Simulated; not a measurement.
# ZnSe: response to strain, part 2 of 2

Aim: deform ZnSe (equal xx and yy strain of +2 %) and compute stress, forces and field gradients with LAPW, PAW and all-electron datasets made for the crystal.

DFT PBE; a database cell (COD). «Crystal datasets» are all-electron PAW datasets made for this crystal. Earlier steps stand in the parts before.

**5. Datasets made for this crystal**

The input, input.yaml:

```yaml
crystal:
  lattice:
    - [0.0, 2.890476, 2.8338]
    - [2.890476, 0.0, 2.8338]
    - [2.890476, 2.890476, 0.0]
  atoms:
    - { symbol: Zn, position: [0.0, 0.0, 0.0] }
    - { symbol: Se, position: [0.75, 0.75, 0.75] }
kpoints:
  mp_grid: { grid: [8, 8, 8] }
scf:
  occupations: { method: fermi_dirac, width: 0.03 }
hamiltonian:
  xc: pbe
  pseudopotentials: { kind: all_electron, datasets: crystal }
output:
  forces: true
  stress: true
  eigenvalues: true
  efg: { contact_densities: true }
```

On the command line:

```bash
> dft run input.yaml --threads 1 --pin off --max-ram 3072MiB --backend cpu --events-out ev --progress --plain --runs-dir out
```

Output:

```text
hamiltonian.pseudopotentials.datasets: crystal makes datasets for this crystal and solves the spheres of its atoms anew in each pass: cutoff 220.0 eV, the density's 1100.0 eV; for an error of 0.50 meV an atom under PBE, 1.0 meV for the cell; an energy difference from a run of another recipe may be off by several times the error for the cell, under r2SCAN by more, where some 0.1 meV an atom stays at smaller errors; Zn in spheres of 1.376 Å, 12 of its electrons in bands; Se in spheres of 1.106 Å, 6 of its electrons in bands, 10 on its site; only band paths and densities of states list, in semicore columns, the levels of the semicore shells that are solved separately: 3d of Se
Engine: dft
Pseudopotentials: kind: all_electron
Pseudopotential: Zn, paw, valence charge 12, recommended cutoff 220 eV (normal), Koelling and Harmon's equation, gaussian nucleus
Pseudopotential: Se, paw, valence charge 16, recommended cutoff 220 eV (normal), Koelling and Harmon's equation, gaussian nucleus
Functional definition: PBE
  parameter kappa = 0.804
  parameter beta = 0.06672455060314922
  exchange = pbe_x(kappa = kappa, mu = beta*pi^2/3)
  correlation = pbe_c(beta = beta)
Crystal: 2 atoms, lattice volume = 47.352 Å³
Basis set: ecut = 220 eV, 339 PW (Γ), exchange–correlation on 48×48×48 points (8 copies of the dense FFT grid, shifted against one another)
Bands: 13, of which v1, the nominal top of the filled ones, is band 9 counted from 1 (8 counted from 0)
Symmetry: 8 space group operations
Space group: I-4m2 (ITA 119), of the structure as read, at distance tolerance 3.6e-5 Å
k-points: 59 of 512 (time reversal used)
Non-local potential: Zn, projectors of the file, l = 0: 1, l = 1: 1, l = 2: 2
Non-local potential: Se, projectors of the file, l = 0: 1, l = 1: 1
PAW form: soft (Blöchl's): semilocal exchange-correlation on the pseudo side does not see the compensation charge
PAW one-centre angular grid: Zn, 590 points (default); XC on its mesh's 1925 points in the sphere
PAW one-centre angular grid: Se, 110 points (default); XC on its mesh's 1831 points in the sphere
Initial density: superposition of atomic densities (neutral atoms: chi_scale 0, normalization atom)
Initial wavefunctions: pseudopotential atomic-orbital guess
Functional: x = pbe(κ = 0.804, μ = 0.2195149727645171), c = pbe(β = 0.06672455060314922)
iter 1 solved again at ethr=4.96e-3 eV; its pass at ethr=1.00e-1 eV (dr2=8.93e-1 eV) is discarded
SCF iter   1: F=—  HF=-115000.309908 eV  |F-HF|=—  |Δ(HF+E_count)|=         —  Δρ=3.31e-2  dr2=8.74e-1  ethr=4.96e-3  ⟨swp⟩=3.1  Hψ=4487  notcnv=0
preconditioner: auto → none  [insulator: Δε(μ)=1.352 eV  Ē_g=11.144 eV  σ=0.030 eV  W_gap=1.00  n_scr=14 (ndim 8)  ℏωp=22.9 eV  f_vac=0.001  D(μ)=0.00/eV (n_scr^D=0)  ε∞_Penn≈5.2]
iter 2 solved again at ethr=2.71e-4 eV; its pass at ethr=4.86e-3 eV (dr2=4.88e-2 eV) is discarded
SCF iter   2: F=—  HF=-115000.118097 eV  |F-HF|=—  |Δ(HF+E_count)|=   1.92e-1  Δρ=1.22e-2  dr2=4.96e-2  ethr=2.71e-4  ⟨swp⟩=2.4  Hψ=3492  notcnv=0  defer=1
SCF iter   3: F=—  HF=-115000.111446 eV  |F-HF|=—  |Δ(HF+E_count)|=   6.65e-3  Δρ=6.38e-3  dr2=1.73e-2  ethr=2.71e-4  ⟨swp⟩=3.1  Hψ=2218  notcnv=0  defer=2
SCF iter   4: F=—  HF=-115000.111190 eV  |F-HF|=—  |Δ(HF+E_count)|=   2.56e-4  Δρ=1.21e-3  dr2=5.87e-4  ethr=9.59e-5  ⟨swp⟩=3.1  Hψ=2283  notcnv=0  defer=1
SCF iter   5: F=—  HF=-115000.112514 eV  |F-HF|=—  |Δ(HF+E_count)|=   1.32e-3  Δρ=2.56e-4  dr2=1.38e-5  ethr=3.26e-6  ⟨swp⟩=3.0  Hψ=1832  notcnv=0
SCF iter   6: F=—  HF=-115000.112551 eV  |F-HF|=—  |Δ(HF+E_count)|=   3.74e-5  Δρ=1.21e-4  dr2=3.08e-6  ethr=7.67e-8  ⟨swp⟩=3.0  Hψ=1933  notcnv=0
SCF iter   7: F=—  HF=-115000.112565 eV  |F-HF|=—  |Δ(HF+E_count)|=   1.34e-5  Δρ=5.18e-5  dr2=1.89e-6  ethr=1.71e-8  ⟨swp⟩=3.0  Hψ=1829  notcnv=0
SCF iter   8: F=—  HF=-115000.112562 eV  |F-HF|=—  |Δ(HF+E_count)|=   2.40e-6  Δρ=7.32e-6  dr2=2.14e-8  ethr=1.05e-8  ⟨swp⟩=3.0  Hψ=1771  notcnv=0
SCF iter   9: F=-115000.112562 eV  HF=-115000.112562 eV  |F-HF|=1.46e-10  |Δ(HF+E_count)|=   4.92e-9  Δρ=8.05e-7  dr2=1.62e-10  ethr=1.19e-10  ⟨swp⟩=3.0  Hψ=1775  notcnv=0
SCF 1 converged in 9 iterations: F = -115000.112555 eV  dr2 = 1.62e-10
  Residual-converged pass: ⟨swp⟩=3.1  Hψ=1315  notcnv=0  max |occ|·‖R‖ = 5.3e-6 eV (tolerance 5.3e-6 eV)  dr2=1.58e-10  dr2_onsite=1.39e-8  max |Δocc| = 1.6e-13
SCF converged after 9 iterations
Free energy (F): -115000.112555 eV
Harris-Foulkes:  -115000.112555 eV  (|F-HF|=1.46e-10)
Internal energy: -115000.112555 eV  (E = F + TS)
E sigma→0 (E₀):  -115000.112555 eV
Past the cutoff: the bands carry plane waves up to 1.75 times it, of which those up to 1.5 times it add -0.000368 eV an atom, each by itself; the spheres take 0.000461 eV an atom off the energy for waves past 1.75 times it
By the cutoff:   a pressure is off by up to 0.008 GPa (1.2 times the spheres' own share and the shells' term, over an atom's volume, and 0.004 GPa: a bound that held against runs at twice the plane waves)
Past the cutoffs: a stress includes 0.0019 GPa for waves and charges beyond them, in addition to the slope of what the spheres take
In the spheres:  the bands' charges fall short by 3.0e-6 e at most (sound up to 1e-3), those of shells solved beside the bands by 1.0e-7 e (sound up to 5e-4)
Fermi energy:    8.055190 eV
--- Per-component energies (eV) ---
  The terms above E_closure are by the made datasets' own strengths, without shells solved beside the bands.
--- Forces (eV/Å), atoms counted from 1 ---
  atom   1  Zn    -0.00000000     0.00000000     0.00000000
  atom   2  Se     0.00000000     0.00000000     0.00000000
  max |Σ_I F_I| component: 4.86e-17 eV/Å
--- Stress (GPa, compression-positive) ---
       -0.506551      -0.000000      -0.000000
       -0.000000      -0.506551       0.000000
        0.000000       0.000000       0.155756
  P = ⅓ Tr σ = -0.2858 GPa (-2.858 kbar)
  It holds what live shells' own plane waves past their cutoff add
--- PAW observables at the nuclei: V_zz in 10²¹ V/m², potentials from the cell's mean, atoms counted from 1 ---
  atom   1  Zn V_zz =    +0.333260   η = 0.0000   by run symmetry: allowed
            electrostatic potential = -3941.368734 V   contact ρ = 166677.430024 e/Å³
  atom   2  Se V_zz =    -0.829951   η = 0.0000   by run symmetry: allowed
            electrostatic potential = -4709.007532 V   contact ρ = 262945.084271 e/Å³
--- Band table (eV; the first three rows and the last of 59) ---
  k-point 0: bands = ["-5.5499", "1.0560", "1.0560", "1.0639", "1.3918", "1.3946", "7.4402", "7.4402", "7.5077", "8.5956", "13.2807"]
  k-point 1: bands = ["-5.4569", "1.0663", "1.0702", "1.0774", "1.3910", "1.3930", "6.1706", "7.2939", "7.3504", "9.5923", "13.1920"]
  k-point 2: bands = ["-5.2162", "1.1011", "1.1075", "1.1272", "1.3933", "1.3937", "4.5192", "6.9796", "7.0592", "10.1072", "13.8403"]
  k-point 58: bands = ["-4.5643", "1.1070", "1.2853", "1.2853", "1.4386", "1.5726", "2.9598", "5.3528", "5.3528", "10.4875", "10.8052"]
```

It took 11 s on 1 thread of Arm Neoverse V2, shared host; peak memory 0.57 GiB.

In short: pressure -0.29 GPa; gap on the k mesh 1.09 eV; Vzz Zn1 0.33 (η = 0.00), Se2 -0.83 (η = 0.00) (10²¹ V/m²).

**6. Stress and forces compared**

Stress (GPa, compression positive):

```
          method     xx     yy    zz    yz    xz    xy
            LAPW  -0.50  -0.50  0.16  0.00  0.00  0.00
             PAW  -0.52  -0.52  0.14  0.00  0.00  0.00
crystal datasets  -0.51  -0.51  0.16  0.00  0.00  0.00
```

```
          method  pressure (GPa)  gap on the k mesh (eV)  Vzz Zn1 (10²¹ V/m²)  Vzz Se2 (10²¹ V/m²)  SCF cycles, all passes
            LAPW           -0.28                    1.09                    –                    –                       7
             PAW           -0.30                    1.09                 0.33                -0.82                       6
crystal datasets           -0.29                    1.09                 0.33                -0.83                       9
```

**7. Results**

What follows sums up all 2 parts.

| quantity | value |
| --- | --- |
| pressure | LAPW -0.28, PAW -0.30, crystal datasets -0.29 GPa |
| largest shear or deviatoric stress (LAPW) | 0.44 GPa |

In words: The largest part of the stress beyond the pressure is 0.44 GPa in size, in the zz component; the atoms are carried along and not relaxed. No run of the undeformed cell stands beside it, so the pressure holds what the given cell had before the change. PAW: stress within 0.02 GPa of LAPW. Crystal datasets: stress within 0.01 GPa of LAPW.
